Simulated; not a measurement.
# GaP: an axial (c/a) deformation path

This session takes GaP and sets out to follow an axial (c/a) deformation at fixed volume.

Computed with an electronic-structure code (DFT LDA, scalar-relativistic, plane waves, PAW, unless a step's input says otherwise).

**1. The starting structure**

It takes space group P6_3mc (No. 186, hexagonal). Conventional cell: a = 3.842 Å, b = 3.842 Å, c = 6.333 Å, α = 90.00°, β = 90.00°, γ = 120.00°. Ga (site symmetry 3m) has 4 P at 2.36 to 2.37 Å as nearest neighbours. Around P (site symmetry 3m) lie 4 Ga at 2.36 to 2.37 Å.

As a file:

```cif
data_structure
_symmetry_space_group_name_H-M 'P 1'
_symmetry_Int_Tables_number 1
_cell_length_a 3.8417
_cell_length_b 3.8417
_cell_length_c 6.3329
_cell_angle_alpha 90.000
_cell_angle_beta 90.000
_cell_angle_gamma 120.000
_cell_volume 80.94
loop_
_atom_site_label
_atom_site_type_symbol
_atom_site_fract_x
_atom_site_fract_y
_atom_site_fract_z
_atom_site_occupancy
Ga1 Ga 0.66667 0.33333 0.50005 1
Ga2 Ga 0.33333 0.66667 0.00005 1
P1 P 0.66667 0.33333 0.87395 1
P2 P 0.33333 0.66667 0.37395 1
```

It goes back to an entry of the Materials Project, which need not be the stable form.

No relaxation comes first: the listed cell is the starting point.

**2. The undisturbed cell**

Input file input.yaml:

```yaml
crystal:
  lattice:
    - [3.8417188846, 0.0, 0.0]
    - [-1.9208594423, 3.3270261483, 0.0]
    - [0.0, 0.0, 6.33293273]
  atoms:
    - { symbol: Ga, position: [0.6666666667, 0.3333333333, 0.50005449] }
    - { symbol: Ga, position: [0.3333333333, 0.6666666667, 5.449e-05] }
    - { symbol: P, position: [0.6666666667, 0.3333333333, 0.87394551] }
    - { symbol: P, position: [0.3333333333, 0.6666666667, 0.37394551] }
basis:
  ecutwfc: 420
kpoints:
  mp_grid: { grid: [12, 12, 6] }
hamiltonian:
  xc: lda
scf:
  occupations: { method: gaussian, width: 0.05 }
output:
  forces: true
  stress: true
  eigenvalues: true
```

Started as:

```bash
$ dft run input.yaml --threads 1 --pin off --max-ram 2560MiB --backend cpu --events-out ev --progress --plain --runs-dir out
```

Standard output, cut to the lines that bear on the results:

```text
Warning: RAYON_NUM_THREADS=1 ignored (pool sized by the plan → 1); use --threads N
[...]
Pseudopotentials: kind: paw
Pseudopotential: Ga, paw, valence charge 13, recommended cutoff 420 eV (normal), Ga.paw
Pseudopotential: P, paw, valence charge 5, recommended cutoff 420 eV (normal), P.paw
Functional definition: SPW92
[...]
Crystal: 4 atoms, lattice volume = 80.944 Å³
Basis set: ecut = 420 eV, 1581 PW (Γ)
Bands: 22, of which v1, the nominal top of the filled ones, is band 18 counted from 1 (17 counted from 0)
Symmetry: 12 space group operations
Space group: P63mc (ITA 186), of the structure as read, at distance tolerance 4.3e-5 Å
k-points: 76 of 864 (time reversal used)
[...]
SCF iter   1: F=—  HF=-8867.491745 eV  |F-HF|=—  |Δ(HF+E_count)|=         —  Δρ=6.36e-3  dr2=3.37e-2  ethr=1.77e-3  ⟨swp⟩=6.2  Hψ=8437  notcnv=0
[...]
SCF iter   7: F=-8867.477724 eV  HF=-8867.477724 eV  |F-HF|=2.16e-9  |Δ(HF+E_count)|=   1.08e-7  Δρ=2.75e-6  dr2=6.91e-9  ethr=2.78e-10  ⟨swp⟩=6.4  Hψ=7804  notcnv=0
[...]
SCF converged after 7 iterations
Free energy (F): -8867.477724 eV
[...]
E sigma→0 (E₀):  -8867.477724 eV
Fermi energy:    7.541770 eV
[...]
--- Forces (eV/Å), atoms counted from 1 ---
  atom   1  Ga     0.00000000     0.00000000    -0.00894642
  atom   2  Ga     0.00000000    -0.00000000    -0.00894642
  atom   3  P      0.00000000     0.00000000     0.00894795
  atom   4  P     -0.00000000    -0.00000000     0.00894795
[...]
--- Stress (GPa, compression-positive) ---
       -2.783118       0.000000       0.000000
        0.000000      -2.783118      -0.000000
        0.000000      -0.000000      -2.729528
  P = ⅓ Tr σ = -2.7653 GPa (-27.653 kbar)
--- Band table (eV; the first three rows and the last of 76) ---
  k-point 0: bands = ["-7.9214", "-7.8441", "-7.8394", "-7.8394", "-7.8253", "-7.8253", "-7.7555", "-7.7555", "-7.7353", "-7.7353", "-5.6896", "-3.6219", "0.1090", "5.6864", "5.6864", "6.7554", "6.9427", "6.9427", "8.1394", "8.5653", "10.4849", "10.4849"]
[...]
```

It took 22 s on 1 thread of Intel Xeon at 2.50GHz (Skylake/Cascade Lake), shared host; peak memory 0.39 GiB.

The reference gives a free energy of -8867.4777 eV, pressure -2.77 GPa, largest force 0.009 eV/Å and gap on the mesh 1.20 eV.

**3. Setting up an axial (c/a) deformation path**

At fixed volume and fractional coordinates, lengths along (0.000, 0.000, 1.000) are scaled against those across it; ρ is that ratio over its starting value.

**4. ρ = 0.850**

Changes to input.yaml since step 2:

```diff
@@ -2,5 +2,5 @@
   lattice:
-    - [3.8417188846, 0.0, 0.0]
-    - [-1.9208594423, 3.3270261483, 0.0]
-    - [0.0, 0.0, 6.33293273]
+    - [4.0555765873, 0.0, 0.0]
+    - [-2.0277882936, 3.5122323516, 0.0]
+    - [0.0, 0.0, 5.6826489153]
   atoms:
```

Started as:

```bash
$ dft run input.yaml --threads 1 --pin off --max-ram 2560MiB --backend cpu --events-out ev --progress --plain --runs-dir out
```

Standard output, cut to the lines that bear on the results:

```text
Warning: RAYON_NUM_THREADS=1 ignored (pool sized by the plan → 1); use --threads N
[...]
Pseudopotentials: kind: paw
Pseudopotential: Ga, paw, valence charge 13, recommended cutoff 420 eV (normal), Ga.paw
Pseudopotential: P, paw, valence charge 5, recommended cutoff 420 eV (normal), P.paw
Functional definition: SPW92
[...]
Crystal: 4 atoms, lattice volume = 80.944 Å³
Basis set: ecut = 420 eV, 1591 PW (Γ)
Bands: 22, of which v1, the nominal top of the filled ones, is band 18 counted from 1 (17 counted from 0)
Symmetry: 12 space group operations
Space group: P63mc (ITA 186), of the structure as read, at distance tolerance 4.3e-5 Å
k-points: 76 of 864 (time reversal used)
[...]
SCF iter   1: F=—  HF=-8866.523575 eV  |F-HF|=—  |Δ(HF+E_count)|=         —  Δρ=6.07e-3  dr2=2.25e-2  ethr=1.77e-3  ⟨swp⟩=6.4  Hψ=8223  notcnv=0
[...]
SCF iter   7: F=-8866.516151 eV  HF=-8866.516151 eV  |F-HF|=1.73e-8  |Δ(HF+E_count)|=   5.47e-8  Δρ=9.17e-6  dr2=8.78e-8  ethr=2.78e-10  ⟨swp⟩=4.8  Hψ=8514  notcnv=0
[...]
SCF converged after 7 iterations
Free energy (F): -8866.516151 eV
[...]
E sigma→0 (E₀):  -8866.516037 eV
Entropy (-TS):   -0.000227 eV (-0.057 meV/atom)
Fermi energy:    6.895350 eV
[...]
--- Forces (eV/Å), atoms counted from 1 ---
  atom   1  Ga     0.00000000     0.00000000    -2.31953299
  atom   2  Ga     0.00000000    -0.00000000    -2.31953299
  atom   3  P     -0.00000000     0.00000000     2.31954451
  atom   4  P      0.00000000    -0.00000000     2.31954451
[...]
--- Stress (GPa, compression-positive) ---
      -10.856127       0.000000       0.000000
        0.000000     -10.856127       0.000000
        0.000000       0.000000      26.655793
  P = ⅓ Tr σ = 1.6478 GPa (16.478 kbar)
--- Band table (eV; the first three rows and the last of 76) ---
  k-point 0: bands = ["-8.1209", "-8.0239", "-7.8999", "-7.8999", "-7.8649", "-7.8649", "-7.8393", "-7.8393", "-7.8145", "-7.8145", "-5.7431", "-2.6990", "-0.0586", "4.9023", "4.9023", "6.6572", "6.7176", "6.9124", "6.9124", "8.4221", "9.7931", "9.7931"]
[...]
```

Wall time 20 s (1 thread of Intel Xeon at 2.50GHz (Skylake/Cascade Lake), shared host); peak memory 0.39 GiB.

**5. Point ρ = 1.200**

Changes to input.yaml since step 4:

```diff
@@ -2,5 +2,5 @@
   lattice:
-    - [4.0555765873, 0.0, 0.0]
-    - [-2.0277882936, 3.5122323516, 0.0]
-    - [0.0, 0.0, 5.6826489153]
+    - [3.6151958833, 0.0, 0.0]
+    - [-1.8075979416, 3.1308514746, 0.0]
+    - [0.0, 0.0, 7.1514214409]
   atoms:
```

Started as:

```bash
$ dft run input.yaml --threads 1 --pin off --max-ram 2560MiB --backend cpu --events-out ev --progress --plain --runs-dir out
```

Standard output, cut to the lines that bear on the results:

```text
Warning: RAYON_NUM_THREADS=1 ignored (pool sized by the plan → 1); use --threads N
[...]
Pseudopotentials: kind: paw
Pseudopotential: Ga, paw, valence charge 13, recommended cutoff 420 eV (normal), Ga.paw
Pseudopotential: P, paw, valence charge 5, recommended cutoff 420 eV (normal), P.paw
Functional definition: SPW92
[...]
Crystal: 4 atoms, lattice volume = 80.944 Å³
Basis set: ecut = 420 eV, 1547 PW (Γ)
Bands: 22, of which v1, the nominal top of the filled ones, is band 18 counted from 1 (17 counted from 0)
Symmetry: 12 space group operations
Space group: P63mc (ITA 186), of the structure as read, at distance tolerance 4.3e-5 Å
k-points: 76 of 864 (time reversal used)
[...]
SCF iter   1: F=—  HF=-8866.615290 eV  |F-HF|=—  |Δ(HF+E_count)|=         —  Δρ=5.63e-3  dr2=2.19e-2  ethr=1.77e-3  ⟨swp⟩=6.1  Hψ=8259  notcnv=0
[...]
SCF iter   7: F=-8866.607265 eV  HF=-8866.607265 eV  |F-HF|=1.28e-9  |Δ(HF+E_count)|=   1.30e-8  Δρ=2.11e-6  dr2=5.03e-9  ethr=2.78e-10  ⟨swp⟩=6.5  Hψ=7746  notcnv=0
[...]
SCF converged after 7 iterations
Free energy (F): -8866.607265 eV
[...]
E sigma→0 (E₀):  -8866.607217 eV
Entropy (-TS):   -0.000096 eV (-0.024 meV/atom)
Fermi energy:    7.259193 eV
[...]
--- Forces (eV/Å), atoms counted from 1 ---
  atom   1  Ga     0.00000000     0.00000000     0.50158615
  atom   2  Ga     0.00000000    -0.00000000     0.50158615
  atom   3  P     -0.00000000     0.00000000    -0.50160113
  atom   4  P      0.00000000    -0.00000000    -0.50160113
[...]
--- Stress (GPa, compression-positive) ---
        9.833588      -0.000000       0.000000
       -0.000000       9.833588       0.000000
        0.000000       0.000000     -16.111027
  P = ⅓ Tr σ = 1.1854 GPa (11.854 kbar)
--- Band table (eV; the first three rows and the last of 76) ---
  k-point 0: bands = ["-7.9486", "-7.9104", "-7.9088", "-7.9088", "-7.9011", "-7.9011", "-7.8023", "-7.8023", "-7.7959", "-7.7959", "-5.7746", "-4.6177", "0.3114", "5.8269", "6.6080", "6.6080", "7.1564", "7.2506", "7.2506", "9.9726", "11.0120", "11.4565"]
[...]
```

Run time: 20 s. Hardware: 1 thread of Intel Xeon at 2.50GHz (Skylake/Cascade Lake), shared host; peak memory 0.39 GiB.

**6. At ρ = 0.920**

Changes to input.yaml since step 5:

```diff
@@ -2,5 +2,5 @@
   lattice:
-    - [3.6151958833, 0.0, 0.0]
-    - [-1.8075979416, 3.1308514746, 0.0]
-    - [0.0, 0.0, 7.1514214409]
+    - [3.9499928244, 0.0, 0.0]
+    - [-1.9749964122, 3.4207941307, 0.0]
+    - [0.0, 0.0, 5.990504882]
   atoms:
```

Started as:

```bash
$ dft run input.yaml --threads 1 --pin off --max-ram 2560MiB --backend cpu --events-out ev --progress --plain --runs-dir out
```

Standard output, cut to the lines that bear on the results:

```text
Warning: RAYON_NUM_THREADS=1 ignored (pool sized by the plan → 1); use --threads N
[...]
Pseudopotentials: kind: paw
Pseudopotential: Ga, paw, valence charge 13, recommended cutoff 420 eV (normal), Ga.paw
Pseudopotential: P, paw, valence charge 5, recommended cutoff 420 eV (normal), P.paw
Functional definition: SPW92
[...]
Crystal: 4 atoms, lattice volume = 80.944 Å³
Basis set: ecut = 420 eV, 1569 PW (Γ)
Bands: 22, of which v1, the nominal top of the filled ones, is band 18 counted from 1 (17 counted from 0)
Symmetry: 12 space group operations
Space group: P63mc (ITA 186), of the structure as read, at distance tolerance 4.3e-5 Å
k-points: 76 of 864 (time reversal used)
[...]
SCF iter   1: F=—  HF=-8867.252856 eV  |F-HF|=—  |Δ(HF+E_count)|=         —  Δρ=6.25e-3  dr2=2.93e-2  ethr=1.77e-3  ⟨swp⟩=6.2  Hψ=8435  notcnv=0
[...]
SCF iter   7: F=-8867.241449 eV  HF=-8867.241449 eV  |F-HF|=7.88e-10  |Δ(HF+E_count)|=   7.18e-8  Δρ=2.70e-6  dr2=5.75e-9  ethr=2.78e-10  ⟨swp⟩=6.4  Hψ=7676  notcnv=0
[...]
SCF converged after 7 iterations
Free energy (F): -8867.241449 eV
[...]
E sigma→0 (E₀):  -8867.241449 eV
Fermi energy:    7.135022 eV
[...]
--- Forces (eV/Å), atoms counted from 1 ---
  atom   1  Ga    -0.00000000     0.00000000    -0.89225685
  atom   2  Ga     0.00000000    -0.00000000    -0.89225685
  atom   3  P      0.00000000     0.00000000     0.89225525
  atom   4  P     -0.00000000    -0.00000000     0.89225525
[...]
--- Stress (GPa, compression-positive) ---
       -7.446830      -0.000000       0.000000
       -0.000000      -7.446830      -0.000000
        0.000000      -0.000000       9.984047
  P = ⅓ Tr σ = -1.6365 GPa (-16.365 kbar)
--- Band table (eV; the first three rows and the last of 76) ---
  k-point 0: bands = ["-7.9852", "-7.8931", "-7.8460", "-7.8460", "-7.8259", "-7.8259", "-7.7776", "-7.7776", "-7.7507", "-7.7507", "-5.7061", "-3.1389", "0.0044", "5.2832", "5.2832", "6.8203", "6.9084", "6.9084", "7.3579", "8.5896", "10.1011", "10.1011"]
[...]
```

It took 22 s on 1 thread of Intel Xeon at 2.50GHz (Skylake/Cascade Lake), shared host; peak memory 0.4 GiB.

**7. Changed: occupations.method tetrahedron, n_extra_bands 4, width left out**

Changes to input.yaml since step 6:

```diff
@@ -17,6 +17,7 @@
 scf:
-  occupations: { method: gaussian, width: 0.05 }
+  occupations: { method: tetrahedron }
+  n_extra_bands: 4
 output:
   forces: true
+  eigenvalues: true
   stress: true
-  eigenvalues: true
```

Started as:

```bash
$ dft run input.yaml --threads 1 --pin off --max-ram 2560MiB --backend cpu --events-out ev --progress --plain --runs-dir out
```

Standard output, cut to the lines that bear on the results:

```text
Warning: output.forces, output.stress, relax.cell or npt_langevin: where a Kohn–Sham band that disperses or a degenerate level is filled in part under the method tetrahedron, the forces or the stress that this run publishes need not agree with its energy (scf.occupations.method in the [...]
Warning: RAYON_NUM_THREADS=1 ignored (pool sized by the plan → 1); use --threads N
scf.n_extra_bands = 4 over 18 filled bands (N_el = 36.0): the run solves 22 bands
[...]
Pseudopotentials: kind: paw
Pseudopotential: Ga, paw, valence charge 13, recommended cutoff 420 eV (normal), Ga.paw
Pseudopotential: P, paw, valence charge 5, recommended cutoff 420 eV (normal), P.paw
Functional definition: SPW92
[...]
Crystal: 4 atoms, lattice volume = 80.944 Å³
Basis set: ecut = 420 eV, 1569 PW (Γ)
Bands: 22, of which v1, the nominal top of the filled ones, is band 18 counted from 1 (17 counted from 0)
Symmetry: 12 space group operations
Space group: P63mc (ITA 186), of the structure as read, at distance tolerance 4.3e-5 Å
k-points: 76 of 864 (time reversal used)
[...]
SCF iter   7: F=-8867.241449 eV  HF=-8867.241449 eV  |F-HF|=1.67e-9  |Δ(HF+E_count)|=   6.97e-8  Δρ=2.99e-6  dr2=6.96e-9  ethr=2.78e-10  ⟨swp⟩=5.0  Hψ=6309  notcnv=0
[...]
SCF converged after 7 iterations
Stability not checked: this state was not tested for a lower state beside it, because cold or Methfessel-Paxton smearing, or corrected tetrahedra, fill the levels in a way that the test cannot read (fill_not_monotonic; see scf.lower_state_search)
Free energy (F): -8867.241449 eV
[...]
E sigma→0 (E₀):  -8867.241449 eV
Fermi energy:    6.908411 eV
[...]
--- Forces (eV/Å), atoms counted from 1 ---
  atom   1  Ga     0.00000000     0.00000000    -0.89225688
  atom   2  Ga    -0.00000000    -0.00000000    -0.89225688
  atom   3  P      0.00000000     0.00000000     0.89225515
  atom   4  P      0.00000000    -0.00000000     0.89225515
[...]
--- Stress (GPa, compression-positive) ---
       -7.446829       0.000000       0.000000
        0.000000      -7.446829      -0.000000
        0.000000      -0.000000       9.984055
  P = ⅓ Tr σ = -1.6365 GPa (-16.365 kbar)
--- Band table (eV; the first three rows and the last of 76) ---
[... band rows left out ...]
[...]
```

Wall time 20 s (1 thread of Intel Xeon at 2.50GHz (Skylake/Cascade Lake), shared host); peak memory 0.39 GiB.

```
    run     ending       energy change  pressure (GPa)  gap (eV)  force (eV/Å)  cycles  time
 step 6  converged                   0            -1.6      0.45          0.89       7  22 s
variant  converged  0.0 meV/atom (σ→0)            -1.6      0.45          0.89       7  20 s
```

The changed input (smearing) leaves the energy the same to the digits printed.

(Continued in part 2 of 2.)
